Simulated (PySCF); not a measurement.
# How the numerical set-up moves the result for RbLi, part 2 of 2

PySCF 2.14.0; each run moves one setting of the base script, with the edits that it forces. Earlier steps stand in the parts before.

## 6. Integration grid 0

Edit 4 changes integration grid: default → 0.

input.py

```python
from pyscf import gto, dft

mol = gto.M(
    atom='Rb 0 0 0; Li 0 0 3.011',
    basis='def2-tzvp',
    ecp={'Rb': 'def2-tzvp'},
    charge=0,
    spin=0,
    verbose=4,
)
mf = dft.UKS(mol, xc='hse06')
mf.grids.level = 0
mf.kernel()
g = mf.nuc_grad_method()
g.grid_response = True
g.kernel()
mf.dip_moment()
print('orbital energies (hartree):', [e[max(0, n-3):n+3].round(4) for e, n in zip(mf.mo_energy, mol.nelec)])
```

The run is started by

```sh
$ OMP_NUM_THREADS=1 python input.py
```

What it wrote:

```text
PySCF version 2.14.0

[INPUT] verbose = 4
[INPUT] num. atoms = 2
[INPUT] num. electrons = 12
[INPUT] charge = 0
[INPUT] spin (= nelec alpha-beta = 2S) = 0
[INPUT] symmetry False subgroup None
[INPUT] Mole.unit = angstrom
[INPUT] Symbol           X                Y                Z      unit          X                Y                Z       unit  Magmom
[INPUT]  1 Rb     0.000000000000   0.000000000000   0.000000000000 AA    0.000000000000   0.000000000000   0.000000000000 Bohr   0.0
[INPUT]  2 Li     0.000000000000   0.000000000000   3.011000000000 AA    0.000000000000   0.000000000000   5.689965361065 Bohr   0.0

nuclear repulsion = 4.74519584684158
number of shells = 21
number of NR pGTOs = 63
number of NR cGTOs = 47
basis = def2-tzvp
ecp = {'Rb': 'def2-tzvp'}

******** <class 'pyscf.dft.uks.UKS'> ********
method = UKS
initial guess = minao
damping factor = 0
level_shift factor = 0
DIIS = <class 'pyscf.scf.diis.CDIIS'>
diis_start_cycle = 1
diis_space = 8
diis_damp = 0
SCF conv_tol = 1e-09
SCF conv_tol_grad = None
SCF max_cycles = 50
direct_scf = True
direct_scf_tol = 1e-13
number electrons alpha = 6  beta = 6
XC library pyscf.dft.libxc version 7.0.0
    S. Lehtola, C. Steigemann, M. J.T. Oliveira, and M. A.L. Marques.,  SoftwareX 7, 1–5 (2018)
XC functionals = hse06
    J. Heyd, G. E. Scuseria, and M. Ernzerhof.,  J. Chem. Phys. 118, 8207 (2003)
    J. Heyd, G. E. Scuseria, and M. Ernzerhof.,  J. Chem. Phys. 124, 219906 (2006)
    A. V. Krukau, O. A. Vydrov, A. F. Izmaylov, and G. E. Scuseria.,  J. Chem. Phys. 125, 224106 (2006)
radial grids:
    Treutler-Ahlrichs [JCP 102, 346 (1995); DOI:10.1063/1.469408] (M4) radial grids

becke partition: Becke, JCP 88, 2547 (1988); DOI:10.1063/1.454033
pruning grids: <function nwchem_prune>
grids dens level: 0
symmetrized grids: False
atomic radii adjust function: <function treutler_atomic_radii_adjust>
small_rho_cutoff = 0
Set gradient conv threshold to 3.16228e-05
tot grids = 3880
init E= -28.9005582737173
[... the frontier-level lines of each cycle are left out ...]
cycle= 1 E= -31.5189719010186  delta_E= -2.62  |g|= 0.222  |ddm|= 1.76
cycle= 2 E= -31.5469133729517  delta_E= -0.0279  |g|= 0.14  |ddm|= 1.26
cycle= 3 E= -31.5646983830732  delta_E= -0.0178  |g|= 0.0105  |ddm|= 0.482
cycle= 4 E= -31.5648564179919  delta_E= -0.000158  |g|= 0.0113  |ddm|= 0.171
cycle= 5 E= -31.565203963156  delta_E= -0.000348  |g|= 0.00143  |ddm|= 0.0708
cycle= 6 E= -31.5652068068666  delta_E= -2.84e-06  |g|= 0.000217  |ddm|= 0.00736
cycle= 7 E= -31.5652069498293  delta_E= -1.43e-07  |g|= 1.53e-05  |ddm|= 0.00226
cycle= 8 E= -31.5652069527678  delta_E= -2.94e-09  |g|= 9.18e-06  |ddm|= 0.000243
cycle= 9 E= -31.5652069553142  delta_E= -2.55e-09  |g|= 5.38e-06  |ddm|= 0.000284
cycle= 10 E= -31.5652069566326  delta_E= -1.32e-09  |g|= 1.24e-06  |ddm|= 0.000324
cycle= 11 E= -31.5652069566704  delta_E= -3.78e-11  |g|= 3.23e-07  |ddm|= 3.74e-05
Extra cycle  E= -31.5652069566713  delta_E= -8.67e-13  |g|= 2.18e-07  |ddm|= 4.27e-06
converged SCF energy = -31.5652069566713  <S^2> = 4.9905857e-11  2S+1 = 1

******** <class 'pyscf.grad.uks.Gradients'> for <class 'pyscf.dft.uks.UKS'> ********
unit = Eh/Bohr
grid_response = True
--------------- UKS gradients ---------------
         x                y                z
0 Rb    -0.0000000000     0.0000000000    -0.0159695349
1 Li     0.0000000000    -0.0000000000     0.0159695349
----------------------------------------------
Dipole moment(X, Y, Z, Debye): -0.00000,  0.00000, -3.28061
orbital energies (hartree): [array([-0.6343, -0.6343, -0.1101, -0.0528, -0.0355, -0.0355]), array([-0.6343, -0.6343, -0.1101, -0.0528, -0.0355, -0.0355])]
```

Wall time 1.4 s (1 thread of AMD EPYC 9R45, shared host).

The integration grid (0) was meant as a poor choice, so the numbers below may not describe RbLi as the base run means it. Result: E(SCF) = -31.565207 Eh (+0.0354 eV from the base), 11 cycles, μ = 3.28 D, gradient on the second atom 0.0160 Eh/bohr.

## 7. Integration grid 1

Edit 5 changes integration grid: default → 1.

input.py

```python
from pyscf import gto, dft

mol = gto.M(
    atom='Rb 0 0 0; Li 0 0 3.011',
    basis='def2-tzvp',
    ecp={'Rb': 'def2-tzvp'},
    charge=0,
    spin=0,
    verbose=4,
)
mf = dft.UKS(mol, xc='hse06')
mf.grids.level = 1
mf.kernel()
g = mf.nuc_grad_method()
g.grid_response = True
g.kernel()
mf.dip_moment()
print('orbital energies (hartree):', [e[max(0, n-3):n+3].round(4) for e, n in zip(mf.mo_energy, mol.nelec)])
```

The run is started by

```sh
$ OMP_NUM_THREADS=1 python input.py
```

What it wrote:

```text
PySCF version 2.14.0

[INPUT] verbose = 4
[INPUT] num. atoms = 2
[INPUT] num. electrons = 12
[INPUT] charge = 0
[INPUT] spin (= nelec alpha-beta = 2S) = 0
[INPUT] symmetry False subgroup None
[INPUT] Mole.unit = angstrom
[INPUT] Symbol           X                Y                Z      unit          X                Y                Z       unit  Magmom
[INPUT]  1 Rb     0.000000000000   0.000000000000   0.000000000000 AA    0.000000000000   0.000000000000   0.000000000000 Bohr   0.0
[INPUT]  2 Li     0.000000000000   0.000000000000   3.011000000000 AA    0.000000000000   0.000000000000   5.689965361065 Bohr   0.0

nuclear repulsion = 4.74519584684158
number of shells = 21
number of NR pGTOs = 63
number of NR cGTOs = 47
basis = def2-tzvp
ecp = {'Rb': 'def2-tzvp'}

******** <class 'pyscf.dft.uks.UKS'> ********
method = UKS
initial guess = minao
damping factor = 0
level_shift factor = 0
DIIS = <class 'pyscf.scf.diis.CDIIS'>
diis_start_cycle = 1
diis_space = 8
diis_damp = 0
SCF conv_tol = 1e-09
SCF conv_tol_grad = None
SCF max_cycles = 50
direct_scf = True
direct_scf_tol = 1e-13
number electrons alpha = 6  beta = 6
XC library pyscf.dft.libxc version 7.0.0
    S. Lehtola, C. Steigemann, M. J.T. Oliveira, and M. A.L. Marques.,  SoftwareX 7, 1–5 (2018)
XC functionals = hse06
    J. Heyd, G. E. Scuseria, and M. Ernzerhof.,  J. Chem. Phys. 118, 8207 (2003)
    J. Heyd, G. E. Scuseria, and M. Ernzerhof.,  J. Chem. Phys. 124, 219906 (2006)
    A. V. Krukau, O. A. Vydrov, A. F. Izmaylov, and G. E. Scuseria.,  J. Chem. Phys. 125, 224106 (2006)
radial grids:
    Treutler-Ahlrichs [JCP 102, 346 (1995); DOI:10.1063/1.469408] (M4) radial grids

becke partition: Becke, JCP 88, 2547 (1988); DOI:10.1063/1.454033
pruning grids: <function nwchem_prune>
grids dens level: 1
symmetrized grids: False
atomic radii adjust function: <function treutler_atomic_radii_adjust>
small_rho_cutoff = 0
Set gradient conv threshold to 3.16228e-05
tot grids = 13176
init E= -28.9009358893586
[... the frontier-level lines of each cycle are left out ...]
cycle= 1 E= -31.5200079897727  delta_E= -2.62  |g|= 0.222  |ddm|= 1.76
cycle= 2 E= -31.5480436863997  delta_E= -0.028  |g|= 0.14  |ddm|= 1.27
cycle= 3 E= -31.565899859108  delta_E= -0.0179  |g|= 0.0112  |ddm|= 0.492
cycle= 4 E= -31.5660629417787  delta_E= -0.000163  |g|= 0.0125  |ddm|= 0.172
cycle= 5 E= -31.5664953326922  delta_E= -0.000432  |g|= 0.00153  |ddm|= 0.0747
cycle= 6 E= -31.5665001221632  delta_E= -4.79e-06  |g|= 0.000248  |ddm|= 0.0102
cycle= 7 E= -31.5665002992424  delta_E= -1.77e-07  |g|= 1.88e-05  |ddm|= 0.00304
cycle= 8 E= -31.5665003027554  delta_E= -3.51e-09  |g|= 9.86e-06  |ddm|= 0.000255
cycle= 9 E= -31.5665003054556  delta_E= -2.7e-09  |g|= 5.86e-06  |ddm|= 0.000276
cycle= 10 E= -31.5665003069394  delta_E= -1.48e-09  |g|= 8.85e-07  |ddm|= 0.000363
cycle= 11 E= -31.5665003069533  delta_E= -1.39e-11  |g|= 2.4e-07  |ddm|= 2.04e-05
Extra cycle  E= -31.5665003069537  delta_E= -3.98e-13  |g|= 1.73e-07  |ddm|= 3.55e-06
converged SCF energy = -31.5665003069537  <S^2> = 1.0924595e-11  2S+1 = 1

******** <class 'pyscf.grad.uks.Gradients'> for <class 'pyscf.dft.uks.UKS'> ********
unit = Eh/Bohr
grid_response = True
--------------- UKS gradients ---------------
         x                y                z
0 Rb    -0.0000000000    -0.0000000000     0.0130111433
1 Li     0.0000000000     0.0000000000    -0.0130111433
----------------------------------------------
Dipole moment(X, Y, Z, Debye):  0.00000, -0.00000, -3.28521
orbital energies (hartree): [array([-0.6345, -0.6345, -0.1101, -0.053 , -0.0355, -0.0355]), array([-0.6345, -0.6345, -0.1101, -0.053 , -0.0355, -0.0355])]
```

Run time: 1.8 s. Hardware: 1 thread of AMD EPYC 9R45, shared host.

This run: E(SCF) = -31.566500 Eh (+0.0002 eV from the base), 11 cycles, μ = 3.29 D, gradient on the second atom -0.0130 Eh/bohr.

## 8. Cartesian functions on

Edit 6 changes Cartesian functions: off → on.

input.py

```python
from pyscf import gto, dft

mol = gto.M(
    atom='Rb 0 0 0; Li 0 0 3.011',
    basis='def2-tzvp',
    ecp={'Rb': 'def2-tzvp'},
    charge=0,
    spin=0,
    cart=True,
    verbose=4,
)
mf = dft.UKS(mol, xc='hse06')
mf.kernel()
g = mf.nuc_grad_method()
g.grid_response = True
g.kernel()
mf.dip_moment()
print('orbital energies (hartree):', [e[max(0, n-3):n+3].round(4) for e, n in zip(mf.mo_energy, mol.nelec)])
```

The run is started by

```sh
$ OMP_NUM_THREADS=1 python input.py
```

What it wrote:

```text
PySCF version 2.14.0

[INPUT] verbose = 4
[INPUT] num. atoms = 2
[INPUT] num. electrons = 12
[INPUT] charge = 0
[INPUT] spin (= nelec alpha-beta = 2S) = 0
[INPUT] symmetry False subgroup None
[INPUT] Mole.unit = angstrom
[INPUT] Cartesian GTO integrals (6d 10f)
[INPUT] Symbol           X                Y                Z      unit          X                Y                Z       unit  Magmom
[INPUT]  1 Rb     0.000000000000   0.000000000000   0.000000000000 AA    0.000000000000   0.000000000000   0.000000000000 Bohr   0.0
[INPUT]  2 Li     0.000000000000   0.000000000000   3.011000000000 AA    0.000000000000   0.000000000000   5.689965361065 Bohr   0.0

nuclear repulsion = 4.74519584684158
number of shells = 21
number of NR pGTOs = 66
number of NR cGTOs = 50
basis = def2-tzvp
ecp = {'Rb': 'def2-tzvp'}

******** <class 'pyscf.dft.uks.UKS'> ********
method = UKS
initial guess = minao
damping factor = 0
level_shift factor = 0
DIIS = <class 'pyscf.scf.diis.CDIIS'>
diis_start_cycle = 1
diis_space = 8
diis_damp = 0
SCF conv_tol = 1e-09
SCF conv_tol_grad = None
SCF max_cycles = 50
direct_scf = True
direct_scf_tol = 1e-13
number electrons alpha = 6  beta = 6
XC library pyscf.dft.libxc version 7.0.0
    S. Lehtola, C. Steigemann, M. J.T. Oliveira, and M. A.L. Marques.,  SoftwareX 7, 1–5 (2018)
XC functionals = hse06
    J. Heyd, G. E. Scuseria, and M. Ernzerhof.,  J. Chem. Phys. 118, 8207 (2003)
    J. Heyd, G. E. Scuseria, and M. Ernzerhof.,  J. Chem. Phys. 124, 219906 (2006)
    A. V. Krukau, O. A. Vydrov, A. F. Izmaylov, and G. E. Scuseria.,  J. Chem. Phys. 125, 224106 (2006)
radial grids:
    Treutler-Ahlrichs [JCP 102, 346 (1995); DOI:10.1063/1.469408] (M4) radial grids

becke partition: Becke, JCP 88, 2547 (1988); DOI:10.1063/1.454033
pruning grids: <function nwchem_prune>
grids dens level: 3
symmetrized grids: False
atomic radii adjust function: <function treutler_atomic_radii_adjust>
small_rho_cutoff = 0
Set gradient conv threshold to 3.16228e-05
tot grids = 35632
init E= -28.823846650083
[... the frontier-level lines of each cycle are left out ...]
cycle= 1 E= -31.5141082551492  delta_E= -2.69  |g|= 0.231  |ddm|= 3.39
cycle= 2 E= -31.5417204816357  delta_E= -0.0276  |g|= 0.153  |ddm|= 1.48
cycle= 3 E= -31.5653952078904  delta_E= -0.0237  |g|= 0.017  |ddm|= 0.625
cycle= 4 E= -31.5659079645752  delta_E= -0.000513  |g|= 0.0172  |ddm|= 0.256
cycle= 5 E= -31.5666304023899  delta_E= -0.000722  |g|= 0.00193  |ddm|=  0.1
cycle= 6 E= -31.5666410455995  delta_E= -1.06e-05  |g|= 0.000275  |ddm|= 0.017
cycle= 7 E= -31.5666412131686  delta_E= -1.68e-07  |g|= 2.09e-05  |ddm|= 0.00343
cycle= 8 E= -31.5666412152807  delta_E= -2.11e-09  |g|= 6.78e-06  |ddm|= 0.000301
cycle= 9 E= -31.5666412184382  delta_E= -3.16e-09  |g|= 4.43e-06  |ddm|= 0.000167
cycle= 10 E= -31.5666412192805  delta_E= -8.42e-10  |g|= 1.06e-06  |ddm|= 0.000277
Extra cycle  E= -31.5666412192965  delta_E= -1.59e-11  |g|= 8.22e-07  |ddm|= 1.35e-05
converged SCF energy = -31.5666412192965  <S^2> = 1.791884e-09  2S+1 = 1

******** <class 'pyscf.grad.uks.Gradients'> for <class 'pyscf.dft.uks.UKS'> ********
unit = Eh/Bohr
grid_response = True
--------------- UKS gradients ---------------
         x                y                z
0 Rb     0.0000000000     0.0000000000     0.0132468799
1 Li    -0.0000000000    -0.0000000000    -0.0132468799
----------------------------------------------
Dipole moment(X, Y, Z, Debye):  0.00000, -0.00000, -3.35513
orbital energies (hartree): [array([-0.6336, -0.6336, -0.1099, -0.0529, -0.0353, -0.0353]), array([-0.6336, -0.6336, -0.1099, -0.0529, -0.0353, -0.0353])]
```

It took 2.8 s on 1 thread of AMD EPYC 9R45, shared host.

Outcome: E(SCF) = -31.566641 Eh (-0.0036 eV from the base), 10 cycles, μ = 3.36 D, gradient on the second atom -0.0132 Eh/bohr.

## 9. All runs together

The summary covers parts 1 to 2.

```tsv
run	E(SCF) (hartree)	from base (eV)	cycles	gap (eV)	SCF dipole (D)	functions
base	-31.566509	0	11	1.55	3.28	47
core potential off (poor choice)	-694.893739	not comparable	14	0.61	0.49	47
integration grid 2	-31.566503	+0.0002	11	1.55	3.28	47
jorge-dzp (core potential off)	-2946.987226	not comparable	11	1.51	3.70	51
integration grid 0 (poor choice)	-31.565207	+0.0354	11	1.56	3.28	47
integration grid 1	-31.566500	+0.0002	11	1.55	3.29	47
Cartesian functions on	-31.566641	-0.0036	10	1.55	3.36	50
```

Wall time on 1 thread of AMD EPYC 9R45, shared host, start-up included: base 3.1 s; core potential off (poor choice) 3.4 s; integration grid 2 2.4 s; jorge-dzp (core potential off) 7.5 s; integration grid 0 (poor choice) 1.4 s; integration grid 1 1.8 s; Cartesian functions on 2.8 s.

Of the runs whose energies can be compared, “integration grid 0” moves the SCF energy most (+0.035 eV). Rows marked «poor choice» come from settings spoiled on purpose.
